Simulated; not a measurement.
# AlN: single points about a listed cell

A set of self-consistent runs on AlN under swapped elements, distortions that keep the symmetry, to map its energy surface near the listed cell.

Program: an electronic-structure code. Level of theory: DFT PBEsol, scalar-relativistic, plane waves, PAW. These are calculated values, not measurements.

### 1 The system as given

It takes space group F-43m (No. 216, cubic). Conventional cell: a = 4.368 Å, b = 4.368 Å, c = 4.368 Å, α = 90.00°, β = 90.00°, γ = 90.00°. Around Al (site symmetry -43m) lie 4 N at 1.89 Å. N (site symmetry -43m) is surrounded by 4 Al at 1.89 Å.

Structure file:

```cif
data_structure
_symmetry_space_group_name_H-M 'P 1'
_symmetry_Int_Tables_number 1
_cell_length_a 3.0886
_cell_length_b 3.0886
_cell_length_c 3.0886
_cell_angle_alpha 60.000
_cell_angle_beta 60.000
_cell_angle_gamma 60.000
_cell_volume 20.83
loop_
_atom_site_label
_atom_site_type_symbol
_atom_site_fract_x
_atom_site_fract_y
_atom_site_fract_z
_atom_site_occupancy
Al1 Al 0.00000 0.00000 0.00000 1
N1 N 0.75000 0.75000 0.75000 1
```

The structure comes from the Materials Project (structure only).

### 2 One element swapped: N → As, probe on a coarse mesh

Against the listed cell: As takes all sites of N, and lengths are scaled by 1.150 as a first guess of the size; strain xx, yy, zz, yz, xz, xy = -1.7, -1.7, -1.7, +0.0, +0.0, +0.0 %.

File input.yaml:

```yaml
crystal:
  lattice:
    - [0.0, 2.4684685487, 2.4684685487]
    - [2.4684685487, 0.0, 2.4684685487]
    - [2.4684685487, 2.4684685487, 0.0]
  atoms:
    - { symbol: Al, position: [0.0, 0.0, 0.0] }
    - { symbol: As, position: [0.75, 0.75, 0.75] }
basis:
  ecutwfc: 420
kpoints:
  mp_grid: { grid: [6, 6, 6] }
hamiltonian:
  xc: pbesol
scf:
  occupations: { method: gaussian, width: 0.1 }
output:
  forces: true
  stress: true
  eigenvalues: true
```

The run is started by

```console
dft run input.yaml --threads 1 --pin off --max-ram 1331MiB --backend cpu --events-out ev --progress --plain --runs-dir out
```

The program printed (excerpt; [...] marks lines left out):

```text
[...]
SCF converged after 6 iterations
Free energy (F): -5335.998749 eV
[...]
E sigma→0 (E₀):  -5335.998700 eV
Entropy (-TS):   -0.000099 eV (-0.049 meV/atom)
Fermi energy:    11.943472 eV
[...]
--- Forces (eV/Å), atoms counted from 1 ---
  atom   1  Al    -0.00000000     0.00000000     0.00000000
  atom   2  As    -0.00000000     0.00000000     0.00000000
[...]
--- Stress (GPa, compression-positive) ---
       70.805881      -0.000000       0.000000
       -0.000000      70.805881       0.000000
        0.000000       0.000000      70.805881
  P = ⅓ Tr σ = 70.8059 GPa (708.059 kbar)
--- Band table (eV; the first three rows and the last of 16) ---
  k-point 0: bands = ["-22.9318", "-22.9318", "-22.9318", "-22.8955", "-22.8955", "-3.0062", "11.7772", "11.7772", "11.7772", "16.8093", "16.8093", "16.8093", "17.2076"]
[...]
```

Run time: 1.9 s. Hardware: 1 thread of an x86-64 CPU, shared host; peak memory 0.3 GiB.

### 3 Substitution of an element: N → As

Changes to input.yaml since step 2:

```diff
@@ -11,3 +11,3 @@
 kpoints:
-  mp_grid: { grid: [6, 6, 6] }
+  mp_grid: { grid: [12, 12, 12] }
 hamiltonian:
@@ -15,3 +15,3 @@
 scf:
-  occupations: { method: gaussian, width: 0.1 }
+  occupations: { method: gaussian, width: 0.02 }
 output:
```

The run is started by

```console
dft run input.yaml --threads 1 --pin off --max-ram 1331MiB --backend cpu --events-out ev --progress --plain --runs-dir out
```

The program printed (excerpt; [...] marks lines left out):

```text
Warning: RAYON_NUM_THREADS=1 ignored (pool sized by the plan → 1); use --threads N
[...]
Pseudopotentials: kind: paw
Pseudopotential: Al, paw, valence charge 3, recommended cutoff 420 eV (normal), Al.paw
Pseudopotential: As, paw, valence charge 15, recommended cutoff 420 eV (normal), As.paw
Functional definition: PBEsol
[...]
Crystal: 2 atoms, lattice volume = 30.082 Å³
Basis set: ecut = 420 eV, 609 PW (Γ), exchange–correlation on 48×48×48 points (8 copies of the dense FFT grid, shifted against one another)
Bands: 13, of which v1, the nominal top of the filled ones, is band 9 counted from 1 (8 counted from 0)
Symmetry: 24 space group operations
Space group: F-43m (ITA 216), of the structure as read, at distance tolerance 3.1e-5 Å
k-points: 72 of 1728 (time reversal used)
[...]
SCF iter   1: F=—  HF=-5336.020825 eV  |F-HF|=—  |Δ(HF+E_count)|=         —  Δρ=3.12e-3  dr2=2.38e-3  ethr=1.77e-3  ⟨swp⟩=6.1  Hψ=5938  notcnv=0
[...]
SCF iter   6: F=-5336.019610 eV  HF=-5336.019610 eV  |F-HF|=6.98e-8  |Δ(HF+E_count)|=   3.62e-7  Δρ=1.13e-5  dr2=2.69e-8  ethr=5.56e-10  ⟨swp⟩=5.0  Hψ=4356  notcnv=0
[...]
SCF converged after 6 iterations
Free energy (F): -5336.019610 eV
[...]
E sigma→0 (E₀):  -5336.019610 eV
Fermi energy:    11.938812 eV
[...]
--- Forces (eV/Å), atoms counted from 1 ---
  atom   1  Al    -0.00000000     0.00000000     0.00000000
  atom   2  As    -0.00000000     0.00000000    -0.00000000
[...]
--- Stress (GPa, compression-positive) ---
       70.614283      -0.000000       0.000000
       -0.000000      70.614283       0.000000
       -0.000000       0.000000      70.614283
  P = ⅓ Tr σ = 70.6143 GPa (706.143 kbar)
--- Band table (eV; the first three rows and the last of 72) ---
  k-point 0: bands = ["-22.9507", "-22.9507", "-22.9507", "-22.9145", "-22.9145", "-3.0128", "11.7690", "11.7690", "11.7690", "16.8067", "16.8067", "16.8067", "17.2017"]
[...]
```

Wall time 6.3 s (1 thread of an x86-64 CPU, shared host); peak memory 0.34 GiB.

### 4 One element swapped: Al → B, probe on a coarse mesh

The change: B takes all sites of Al, and lengths are scaled by 0.884 as a first guess of the size; strain xx, yy, zz, yz, xz, xy = +4.2, +4.2, +4.2, +0.0, +0.0, +0.0 %.

File input.yaml:

```yaml
crystal:
  lattice:
    - [0.0, 2.0120502036, 2.0120502036]
    - [2.0120502036, 0.0, 2.0120502036]
    - [2.0120502036, 2.0120502036, 0.0]
  atoms:
    - { symbol: B, position: [0.0, 0.0, 0.0] }
    - { symbol: "N", position: [0.75, 0.75, 0.75] }
basis:
  ecutwfc: 420
kpoints:
  mp_grid: { grid: [8, 8, 8] }
hamiltonian:
  xc: pbesol
scf:
  occupations: { method: gaussian, width: 0.1 }
output:
  forces: true
  stress: true
  eigenvalues: true
```

The run is started by

```console
dft run input.yaml --threads 1 --pin off --max-ram 1331MiB --backend cpu --events-out ev --progress --plain --runs-dir out
```

The program printed (excerpt; [...] marks lines left out):

```text
[...]
SCF converged after 6 iterations
Free energy (F): -532.568500 eV
[...]
E sigma→0 (E₀):  -532.568500 eV
Fermi energy:    8.556888 eV
[...]
--- Forces (eV/Å), atoms counted from 1 ---
  atom   1  B     -0.00000000     0.00000000     0.00000000
  atom   2  N      0.00000000     0.00000000     0.00000000
[...]
--- Stress (GPa, compression-positive) ---
      -68.377805       0.000000      -0.000000
        0.000000     -68.377805       0.000000
       -0.000000       0.000000     -68.377805
  P = ⅓ Tr σ = -68.3778 GPa (-683.778 kbar)
--- Band table (eV; the first three rows and the last of 29) ---
  k-point 0: bands = ["-10.4220", "6.6138", "6.6138", "6.6138", "12.1844", "13.8980", "13.8980", "13.8980"]
[...]
```

Run time: 1.5 s. Hardware: 1 thread of an x86-64 CPU, shared host; peak memory 0.28 GiB.

### 5 One element swapped: Al → B

Changes to input.yaml since step 4:

```diff
@@ -11,3 +11,3 @@
 kpoints:
-  mp_grid: { grid: [8, 8, 8] }
+  mp_grid: { grid: [10, 10, 10] }
 hamiltonian:
@@ -15,3 +15,3 @@
 scf:
-  occupations: { method: gaussian, width: 0.1 }
+  occupations: { method: gaussian, width: 0.02 }
 output:
```

The run is started by

```console
dft run input.yaml --threads 1 --pin off --max-ram 1331MiB --backend cpu --events-out ev --progress --plain --runs-dir out
```

The program printed (excerpt; [...] marks lines left out):

```text
Warning: RAYON_NUM_THREADS=1 ignored (pool sized by the plan → 1); use --threads N
[...]
[... 1 set-up line as earlier in the session ...]
Pseudopotential: B, paw, valence charge 3, recommended cutoff 420 eV (normal), B.paw
Pseudopotential: N, paw, valence charge 5, recommended cutoff 420 eV (normal), N.paw
[... 1 set-up line as earlier in the session ...]
[...]
Crystal: 2 atoms, lattice volume = 16.291 Å³
Basis set: ecut = 420 eV, 331 PW (Γ), exchange–correlation on 40×40×40 points (8 copies of the dense FFT grid, shifted against one another)
Bands: 8, of which v1, the nominal top of the filled ones, is band 4 counted from 1 (3 counted from 0)
[... 1 set-up line as earlier in the session ...]
Space group: F-43m (ITA 216), of the structure as read, at distance tolerance 2.5e-5 Å
k-points: 47 of 1000 (time reversal used)
[...]
SCF iter   1: F=—  HF=-532.572385 eV  |F-HF|=—  |Δ(HF+E_count)|=         —  Δρ=9.00e-3  dr2=1.18e-2  ethr=1.77e-3  ⟨swp⟩=4.6  Hψ=2337  notcnv=0
[...]
SCF iter   6: F=-532.568844 eV  HF=-532.568844 eV  |F-HF|=2.73e-12  |Δ(HF+E_count)|=  7.07e-11  Δρ=2.69e-7  dr2=6.21e-12  ethr=5.48e-11  ⟨swp⟩=1.7  Hψ=1143  notcnv=0
[...]
SCF converged after 6 iterations
Free energy (F): -532.568844 eV
[...]
E sigma→0 (E₀):  -532.568844 eV
Fermi energy:    8.556740 eV
[...]
--- Forces (eV/Å), atoms counted from 1 ---
  atom   1  B     -0.00000000     0.00000000     0.00000000
  atom   2  N      0.00000000     0.00000000     0.00000000
[...]
--- Stress (GPa, compression-positive) ---
      -68.383916      -0.000000       0.000000
       -0.000000     -68.383916       0.000000
        0.000000       0.000000     -68.383916
  P = ⅓ Tr σ = -68.3839 GPa (-683.839 kbar)
--- Band table (eV; the first three rows and the last of 47) ---
  k-point 0: bands = ["-10.4222", "6.6136", "6.6136", "6.6136", "12.1843", "13.8979", "13.8979", "13.8979"]
[...]
```

Wall time 1.9 s (1 thread of an x86-64 CPU, shared host); peak memory 0.28 GiB.

### 6 One element swapped: N → As, probe on a coarse mesh

Against the listed cell: As takes all sites of N, and lengths are scaled by 1.150 as a first guess of the size; strain xx, yy, zz, yz, xz, xy = +3.8, +3.8, +3.8, +0.0, +0.0, +0.0 %.

File input.yaml:

```yaml
crystal:
  lattice:
    - [0.0, 2.6069075325, 2.6069075325]
    - [2.6069075325, 0.0, 2.6069075325]
    - [2.6069075325, 2.6069075325, 0.0]
  atoms:
    - { symbol: Al, position: [0.0, 0.0, 0.0] }
    - { symbol: As, position: [0.75, 0.75, 0.75] }
basis:
  ecutwfc: 420
kpoints:
  mp_grid: { grid: [6, 6, 6] }
hamiltonian:
  xc: pbesol
scf:
  occupations: { method: gaussian, width: 0.1 }
output:
  forces: true
  stress: true
  eigenvalues: true
```

The run is started by

```console
dft run input.yaml --threads 1 --pin off --max-ram 1331MiB --backend cpu --events-out ev --progress --plain --runs-dir out
```

The program printed (excerpt; [...] marks lines left out):

```text
Warning: RAYON_NUM_THREADS=1 ignored (pool sized by the plan → 1); use --threads N
[...]
[... 4 set-up lines as earlier in the session ...]
[...]
Crystal: 2 atoms, lattice volume = 35.433 Å³
Basis set: ecut = 420 eV, 701 PW (Γ), exchange–correlation on 50×50×50 points (8 copies of the dense FFT grid, shifted against one another)
Bands: 13, of which v1, the nominal top of the filled ones, is band 9 counted from 1 (8 counted from 0)
[... 1 set-up line as earlier in the session ...]
Space group: F-43m (ITA 216), of the structure as read, at distance tolerance 3.3e-5 Å
k-points: 16 of 216 (time reversal used)
[...]
SCF iter   1: F=—  HF=-5337.628022 eV  |F-HF|=—  |Δ(HF+E_count)|=         —  Δρ=2.02e-3  dr2=1.55e-3  ethr=1.77e-3  ⟨swp⟩=5.2  Hψ=1235  notcnv=0
[...]
SCF iter   6: F=-5337.627355 eV  HF=-5337.627355 eV  |F-HF|=6.13e-9  |Δ(HF+E_count)|=   1.29e-8  Δρ=3.01e-6  dr2=2.63e-9  ethr=1.64e-10  ⟨swp⟩=2.2  Hψ=677  notcnv=0
[...]
SCF converged after 6 iterations
Free energy (F): -5337.627355 eV
[...]
E sigma→0 (E₀):  -5337.627355 eV
Fermi energy:    9.724747 eV
[...]
--- Forces (eV/Å), atoms counted from 1 ---
  atom   1  Al    -0.00000000     0.00000000    -0.00000000
  atom   2  As     0.00000000     0.00000000     0.00000000
[...]
--- Stress (GPa, compression-positive) ---
       31.144373      -0.000000      -0.000000
        0.000000      31.144373       0.000000
       -0.000000       0.000000      31.144373
  P = ⅓ Tr σ = 31.1444 GPa (311.444 kbar)
--- Band table (eV; the first three rows and the last of 16) ---
  k-point 0: bands = ["-25.1715", "-25.1715", "-25.1715", "-25.1481", "-25.1481", "-4.1597", "9.3235", "9.3235", "9.3235", "13.3241", "14.0364", "14.0364", "14.0364"]
[...]
```

Run time: 2.2 s. Hardware: 1 thread of an x86-64 CPU, shared host; peak memory 0.31 GiB.

### 7 Substitution of an element: N → As

Changes to input.yaml since step 6:

```diff
@@ -11,3 +11,3 @@
 kpoints:
-  mp_grid: { grid: [6, 6, 6] }
+  mp_grid: { grid: [10, 10, 10] }
 hamiltonian:
@@ -15,3 +15,3 @@
 scf:
-  occupations: { method: gaussian, width: 0.1 }
+  occupations: { method: gaussian, width: 0.02 }
 output:
```

The run is started by

```console
dft run input.yaml --threads 1 --pin off --max-ram 1331MiB --backend cpu --events-out ev --progress --plain --runs-dir out
```

The program printed (excerpt; [...] marks lines left out):

```text
Warning: RAYON_NUM_THREADS=1 ignored (pool sized by the plan → 1); use --threads N
[...]
[... 4 set-up lines as earlier in the session ...]
[...]
Crystal: 2 atoms, lattice volume = 35.433 Å³
Basis set: ecut = 420 eV, 701 PW (Γ), exchange–correlation on 50×50×50 points (8 copies of the dense FFT grid, shifted against one another)
Bands: 13, of which v1, the nominal top of the filled ones, is band 9 counted from 1 (8 counted from 0)
[... 2 set-up lines as earlier in the session ...]
k-points: 47 of 1000 (time reversal used)
[...]
SCF iter   1: F=—  HF=-5337.643919 eV  |F-HF|=—  |Δ(HF+E_count)|=         —  Δρ=2.28e-3  dr2=2.13e-3  ethr=1.77e-3  ⟨swp⟩=6.1  Hψ=3841  notcnv=0
[...]
SCF iter   6: F=-5337.643176 eV  HF=-5337.643176 eV  |F-HF|=8.37e-10  |Δ(HF+E_count)|=   1.10e-8  Δρ=2.30e-6  dr2=1.23e-9  ethr=2.08e-10  ⟨swp⟩=2.2  Hψ=2180  notcnv=0
[...]
SCF converged after 6 iterations
Free energy (F): -5337.643176 eV
[...]
E sigma→0 (E₀):  -5337.643176 eV
Fermi energy:    9.720530 eV
[...]
--- Forces (eV/Å), atoms counted from 1 ---
  atom   1  Al    -0.00000000     0.00000000    -0.00000000
  atom   2  As     0.00000000     0.00000000     0.00000000
[...]
--- Stress (GPa, compression-positive) ---
       31.046085      -0.000000       0.000000
       -0.000000      31.046085       0.000000
       -0.000000       0.000000      31.046085
  P = ⅓ Tr σ = 31.0461 GPa (310.461 kbar)
--- Band table (eV; the first three rows and the last of 47) ---
  k-point 0: bands = ["-25.1877", "-25.1877", "-25.1877", "-25.1643", "-25.1643", "-4.1659", "9.3163", "9.3163", "9.3163", "13.3186", "14.0344", "14.0344", "14.0344"]
[...]
```

Run time: 4.5 s. Hardware: 1 thread of an x86-64 CPU, shared host; peak memory 0.33 GiB.

### 8 Variant: xc revpbe, ecutwfc left to its default

Changes to input.yaml since step 7:

```diff
@@ -8,4 +8,2 @@
     - { symbol: As, position: [0.75, 0.75, 0.75] }
-basis:
-  ecutwfc: 420
 kpoints:
@@ -13,3 +11,3 @@
 hamiltonian:
-  xc: pbesol
+  xc: revpbe
 scf:
@@ -18,3 +16,3 @@
   forces: true
+  eigenvalues: true
   stress: true
-  eigenvalues: true
```

The run is started by

```console
dft run input.yaml --threads 1 --pin off --max-ram 1331MiB --backend cpu --events-out ev --progress --plain --runs-dir out
```

The program printed (excerpt; [...] marks lines left out):

```text
Warning: RAYON_NUM_THREADS=1 ignored (pool sized by the plan → 1); use --threads N
[...]
[... 3 set-up lines as earlier in the session ...]
Functional definition: revPBE
[...]
Crystal: 2 atoms, lattice volume = 35.433 Å³
Basis set: ecut = 420 eV, 701 PW (Γ), exchange–correlation on 50×50×50 points (8 copies of the dense FFT grid, shifted against one another)
Bands: 13, of which v1, the nominal top of the filled ones, is band 9 counted from 1 (8 counted from 0)
[... 2 set-up lines as earlier in the session ...]
k-points: 47 of 1000 (time reversal used)
[...]
SCF iter   1: F=—  HF=-5399.845143 eV  |F-HF|=—  |Δ(HF+E_count)|=         —  Δρ=1.28e-3  dr2=6.76e-4  ethr=1.77e-3  ⟨swp⟩=6.0  Hψ=3835  notcnv=0
[...]
SCF iter   6: F=-5399.844910 eV  HF=-5399.844910 eV  |F-HF|=1.41e-9  |Δ(HF+E_count)|=   1.62e-8  Δρ=2.67e-6  dr2=3.02e-9  ethr=1.75e-10  ⟨swp⟩=2.0  Hψ=2033  notcnv=0
[...]
SCF converged after 6 iterations
Free energy (F): -5399.844910 eV
[...]
E sigma→0 (E₀):  -5399.844910 eV
Fermi energy:    9.959232 eV
[...]
--- Forces (eV/Å), atoms counted from 1 ---
  atom   1  Al    -0.00000000     0.00000000    -0.00000000
  atom   2  As     0.00000000     0.00000000     0.00000000
[...]
--- Stress (GPa, compression-positive) ---
       36.063296       0.000000      -0.000000
        0.000000      36.063296       0.000000
       -0.000000       0.000000      36.063296
  P = ⅓ Tr σ = 36.0633 GPa (360.633 kbar)
--- Band table (eV; the first three rows and the last of 47) ---
  k-point 0: bands = ["-24.9588", "-24.9588", "-24.9588", "-24.9357", "-24.9357", "-3.9532", "9.4857", "9.4857", "9.4857", "13.6986", "14.2563", "14.2563", "14.2563"]
[...]
```

It took 5 s on 1 thread of an x86-64 CPU, shared host; peak memory 0.33 GiB.

```csv
run,ending,energy change,pressure (GPa),gap (eV),force (eV/Å),cycles,time
step 7,converged,-,31.0,0.81,0.00,6,4.5 s
variant,converged,not comparable,36.1,0.95,0.00,6,5 s
```

Total energies don't compare across a change of functional; the pressure goes from 31.0 to 36.1 GPa and the gap on the mesh goes from 0.81 to 0.95 eV. At this fixed cell a higher pressure means that this functional prefers a larger volume than the reference, as the revised PBE forms tend to.

### 9 A distortion that keeps the symmetry

The change: strain xx, yy, zz, yz, xz, xy = -3.6, -3.6, -3.6, +0.0, +0.0, +0.0 %.

File input.yaml:

```yaml
crystal:
  lattice:
    - [0.0, 2.1044088343, 2.1044088343]
    - [2.1044088343, 0.0, 2.1044088343]
    - [2.1044088343, 2.1044088343, 0.0]
  atoms:
    - { symbol: Al, position: [0.0, 0.0, 0.0] }
    - { symbol: "N", position: [0.75, 0.75, 0.75] }
basis:
  ecutwfc: 420
kpoints:
  mp_grid: { grid: [10, 10, 10] }
hamiltonian:
  xc: pbesol
scf:
  occupations: { method: gaussian, width: 0.02 }
output:
  forces: true
  stress: true
  eigenvalues: true
  populations: true
```

The run is started by

```console
dft run input.yaml --threads 1 --pin off --max-ram 1331MiB --backend cpu --events-out ev --progress --plain --runs-dir out
```

The program printed (excerpt; [...] marks lines left out):

```text
Warning: RAYON_NUM_THREADS=1 ignored (pool sized by the plan → 1); use --threads N
[...]
[... 4 set-up lines as earlier in the session ...]
[...]
Crystal: 2 atoms, lattice volume = 18.639 Å³
Basis set: ecut = 420 eV, 339 PW (Γ), exchange–correlation on 40×40×40 points (8 copies of the dense FFT grid, shifted against one another)
Bands: 8, of which v1, the nominal top of the filled ones, is band 4 counted from 1 (3 counted from 0)
[... 1 set-up line as earlier in the session ...]
Space group: F-43m (ITA 216), of the structure as read, at distance tolerance 2.7e-5 Å
k-points: 47 of 1000 (time reversal used)
[...]
SCF iter   1: F=—  HF=-905.723665 eV  |F-HF|=—  |Δ(HF+E_count)|=         —  Δρ=1.07e-2  dr2=2.18e-2  ethr=1.77e-3  ⟨swp⟩=5.0  Hψ=2823  notcnv=0
[...]
SCF iter   6: F=-905.717179 eV  HF=-905.717179 eV  |F-HF|=6.16e-11  |Δ(HF+E_count)|=  9.40e-10  Δρ=7.51e-7  dr2=7.89e-11  ethr=2.04e-11  ⟨swp⟩=1.6  Hψ=1151  notcnv=0
[...]
SCF converged after 6 iterations
Free energy (F): -905.717179 eV
[...]
E sigma→0 (E₀):  -905.717179 eV
Fermi energy:    9.715129 eV
[...]
--- Forces (eV/Å), atoms counted from 1 ---
  atom   1  Al    -0.00000000     0.00000000     0.00000000
  atom   2  N      0.00000000    -0.00000000    -0.00000000
[...]
--- Stress (GPa, compression-positive) ---
       29.670117       0.000000       0.000000
        0.000000      29.670117       0.000000
       -0.000000       0.000000      29.670117
  P = ⅓ Tr σ = 29.6701 GPa (296.701 kbar)
--- Band table (eV; the first three rows and the last of 47) ---
  k-point 0: bands = ["-7.5282", "8.0944", "8.0944", "8.0944", "13.2241", "21.6922", "21.6922", "21.6922"]
[...]
--- Löwdin populations: 2 sites ---
  site symbol       q [e]
     0     Al      1.8968
     1      N      6.0382
  spilling = 0.008128 (of n_electrons = 8.000000)
```

Wall time 2.9 s (1 thread of an x86-64 CPU, shared host); peak memory 0.29 GiB.

By site:

```csv
atom,Löwdin electrons
Al1,1.90
N2,6.04
```

### 10 Results

```
step                                  case  energy (meV/atom)  pressure (GPa)  largest force (eV/Å)  gap on the mesh (eV)
   3    substitution of an element: N → As                n/a            70.6                  0.00                  0.34
   5           one element swapped: Al → B                n/a           -68.4                  0.00                  3.89
   7    substitution of an element: N → As                n/a            31.0                  0.00                  0.81
   9  a distortion that keeps the symmetry               +0.0            29.7                  0.00                  3.24
```

Energies are counted from step 9, with the smearing taken to zero. Other atoms or functionals have another zero of energy (n/a). 

What this shows: After the swap in step 3 the pressure is 70.6 GPa, so the guessed size was too small.
